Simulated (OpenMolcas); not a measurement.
# Tc⁵⁺ among point charges: CASSCF and CASPT2 levels and susceptibility, part 2 of 2

Aim: the splitting of the states of Tc⁵⁺ in the field of 6 point charges, its lowest levels with spin-orbit coupling and its magnetic susceptibility.

OpenMolcas 26.06; ANO-RCC-VDZP, DKH2, active space 2 electrons in 5 orbitals (4d), orbitals: per spin and parity. Surroundings: 6 point charges of -1.7 e arranged as an octahedron (Oh), 2.39 Å from the ion. The steps go on from the part before.

## (6) CASPT2: IPEA 0.25, imaginary shift 0.1 (closed shells correlated: 4s 4p)

Contents of a.inp:

```
>>> COPY JOB001 $Project.JobIph
&CASPT2
Multistate=10 1 2 3 4 5 6 7 8 9 10
NoMult
Frozen=8 6
IPEA=0.25
Imaginary=0.1
MaxIter=60
WThr=0.0 0.3 0.05
PrWF=0.5
NoMix
>>> COPY JOB002 $Project.JobIph
&CASPT2
Multistate=15 1 2 3 4 5 6 7 8 9 10 11 12 13 14 15
NoMult
Frozen=8 6
IPEA=0.25
Imaginary=0.1
MaxIter=60
WThr=0.0 0.3 0.05
PrWF=0.5
NoMix
```

Command:

```
OMP_NUM_THREADS=1 MOLCAS_MEM=1689 MOLCAS_PROJECT=a pymolcas a.inp > a.log
```

Log:

```text
Orbital specifications:
      -----------------------

      Symmetry species                           1   2
                                                ag  au
      Frozen orbitals                            8   6
      Inactive orbitals                          1   3
      Active orbitals                            5   0
      Secondary orbitals                         7  13
      Deleted orbitals                           0   0
      Number of basis functions                 21  22
Type of calculation                        SS-CASPT2
      Fock operator                              state-specific
      IPEA shift                                 0.25
      Real shift                                 0.00
      Imaginary shift                            0.10
      The input orbitals will be transformed to quasi-canonical
Reference energy:       -4288.3787333891
      E2 (Non-variational):      -0.1680948382
      Shift correction:          -0.0000743615
      E2 (Variational):          -0.1681691997
      Total energy:           -4288.5469025888
      Residual norm:              0.0000001254
      Reference weight:           0.96671
      Contributions to the CASPT2 correlation energy
      Active & Virtual Only:         -0.0031357362
      One Inactive Excited:          -0.0627004866
      Two Inactive Excited:          -0.1022586153
Reference energy:       -4288.3787333891
      E2 (Non-variational):      -0.1680935058
      Shift correction:          -0.0000743592
      E2 (Variational):          -0.1681678651
      Total energy:           -4288.5469012541
      Residual norm:              0.0000001254
      Reference weight:           0.96671
      Contributions to the CASPT2 correlation energy
      Active & Virtual Only:         -0.0031356019
      One Inactive Excited:          -0.0626996910
      Two Inactive Excited:          -0.1022582130
::    CASPT2 Root  1     Total energy:  -4288.54690259
::    CASPT2 Root  2     Total energy:  -4288.54690125
::    CASPT2 Root  3     Total energy:  -4288.54776747
::    CASPT2 Root  4     Total energy:  -4288.53541138
::    CASPT2 Root  5     Total energy:  -4288.53557706
::    CASPT2 Root  6     Total energy:  -4288.53550527
::    CASPT2 Root  7     Total energy:  -4288.52216820
::    CASPT2 Root  8     Total energy:  -4288.48448372
::    CASPT2 Root  9     Total energy:  -4288.48509597
::    CASPT2 Root 10     Total energy:  -4288.48509963
Orbital specifications:
      -----------------------

      Symmetry species                           1   2
                                                ag  au
      Frozen orbitals                            8   6
      Inactive orbitals                          1   3
      Active orbitals                            5   0
      Secondary orbitals                         7  13
      Deleted orbitals                           0   0
      Number of basis functions                 21  22
Type of calculation                        SS-CASPT2
      Fock operator                              state-specific
      IPEA shift                                 0.25
      Real shift                                 0.00
      Imaginary shift                            0.10
      The input orbitals will be transformed to quasi-canonical
Reference energy:       -4288.3187030824
      E2 (Non-variational):      -0.1788823668
      Shift correction:          -0.0000997578
      E2 (Variational):          -0.1789821246
      Total energy:           -4288.4976852069
      Residual norm:              0.0000002454
      Reference weight:           0.96261
      Contributions to the CASPT2 correlation energy
      Active & Virtual Only:         -0.0088403909
      One Inactive Excited:          -0.0622396712
      Two Inactive Excited:          -0.1078023047
Reference energy:       -4288.3187030824
      E2 (Non-variational):      -0.1788455478
      Shift correction:          -0.0000998969
      E2 (Variational):          -0.1789454447
      Total energy:           -4288.4976485270
      Residual norm:              0.0000002416
      Reference weight:           0.96262
      Contributions to the CASPT2 correlation energy
      Active & Virtual Only:         -0.0088376609
      One Inactive Excited:          -0.0622188569
      Two Inactive Excited:          -0.1077890300
::    CASPT2 Root  1     Total energy:  -4288.49768521
::    CASPT2 Root  2     Total energy:  -4288.49764853
::    CASPT2 Root  3     Total energy:  -4288.49759933
::    CASPT2 Root  4     Total energy:  -4288.49284105
::    CASPT2 Root  5     Total energy:  -4288.49287317
::    CASPT2 Root  6     Total energy:  -4288.46551065
::    CASPT2 Root  7     Total energy:  -4288.46553991
::    CASPT2 Root  8     Total energy:  -4288.46563556
::    CASPT2 Root  9     Total energy:  -4288.45709094
::    CASPT2 Root 10     Total energy:  -4288.45701069
::    CASPT2 Root 11     Total energy:  -4288.45671007
::    CASPT2 Root 12     Total energy:  -4288.45864223
::    CASPT2 Root 13     Total energy:  -4288.45467628
::    CASPT2 Root 14     Total energy:  -4288.45475236
::    CASPT2 Root 15     Total energy:  -4288.34939399
```

Time for this run: 1.5 s (1 thread, shared host).

SS-CASPT2: lowest energy less the reference's lowest, -0.1685 hartree; reference weights 0.958 to 0.967.

Spin-free states, with their symmetry labels:

| state | degeneracy | E (cm-1) | free-ion L (%) |
| --- | --- | --- | --- |
| 3T1 | 3 | 0 | F (99) |
| 3T2 | 3 | 2566 | F (100) |
| 3A2 | 1 | 5492 | F (100) |
| 1T2 | 3 | 10874 | D (95) |
| 1E | 2 | 11925 | D (85) |
| 3T1 | 3 | 13673 | P (99) |
| 1T2 | 3 | 17915 | G (95) |
| 1A1 | 1 | 19434 | G (99) |
| 1T1 | 3 | 19808 | G (100) |
| 1E | 2 | 20296 | G (85) |
| 1A1 | 1 | 43411 | S (99) |

With spin-orbit coupling:

```csv
E (cm-1),Degeneracy,Label,2S+1
0,2,E,3
450,3,T2,3
2220,3,T1,3
3510,1,A1,3
3710,3,T2,3
3870,1,A2,3
5170,3,T1,3
5470,2,E,3
7980,3,T2,3
12410,3,T2,1
13110,2,E,1
14160,1,A1,3
14980,3,T1,3
16750,3,T2,3
16950,2,E,3
19940,3,T2,1
21390,1,A1,1
21770,3,T1,1
22340,2,E,1
45540,1,A1,1
```

Powder χT (cm³ K/mol): 0.00 at 2 K, 0.00 at 5 K, 0.00 at 10 K, 0.01 at 20 K, 0.02 at 50 K, 0.05 at 100 K, 0.07 at 150 K, 0.10 at 200 K, 0.13 at 250 K, 0.16 at 300 K.

A ligand-field fit to the states below 45000 cm-1 gives 10Dq = 3408 cm-1, B = 807 cm-1 and C = 3389 cm-1 (C/B = 4.20), with a deviation of 411 cm-1.

## (7) The methods side by side

A. CASSCF
B. SS-CASPT2, IPEA 0.25, imaginary shift 0.1 (closed shells correlated: 4s 4p)

| method | ground state | first state of that spin (cm-1) | first gap with spin-orbit (cm-1) | χT at 300 K |
| --- | --- | --- | --- | --- |
| A | 3T1 | 3T2 2349 | 450.4 | 0.17 |
| B | 3T1 | 3T2 2566 | 445.7 | 0.16 |

## (8) Results

This closing draws on all 2 parts.

```
                                            quantity                                                                        value
                                              method  SS-CASPT2, IPEA 0.25, imaginary shift 0.1 (closed shells correlated: 4s 4p)
                              spin-free ground state                                              3T1, 3-fold in its orbital part
first state of the same spin within the active space                                                             3T2 at 2570 cm⁻¹
                                        lowest level                                               2-fold E, g = 0.00, 0.00, 0.00
                                          next level                                                                   445.7 cm⁻¹
                                         χT at 300 K                                                               0.16 cm³ K/mol
                           effective moment at 300 K                                                                      1.14 μB
```

Cost by method:

| method | time of its own steps | time with the reference |
| --- | --- | --- |
| A. CASSCF | 4.4 s | 4.4 s |
| B. SS-CASPT2, IPEA 0.25, imaginary shift 0.1, +4s 4p | 1.5 s | 5.9 s |

Times are of one thread on a shared host.

In words: The spin-free ground state (3T1) comes to 99 % from free-ion F terms and keeps the highest spin of the shell. χT at 300 K is 0.16, against 1.00 cm³ K/mol for the spin alone, so spin-orbit coupling lowers it. A ligand-field fit to the states below 45000 cm-1 gives 10Dq = 3408 cm-1, B = 807 cm-1 and C = 3389 cm-1 (C/B = 4.20), with a deviation of 411 cm-1. CASPT2 does not keep the components of a term degenerate, and the means are used. The field of point charges can differ much from that of real complexes. This is an electrostatic model: the charges have no orbitals.

Cost: of two timed runs behind this, the shorter took 1.5 s of wall time and the longer 4.4 s, on one thread (processor not recorded).
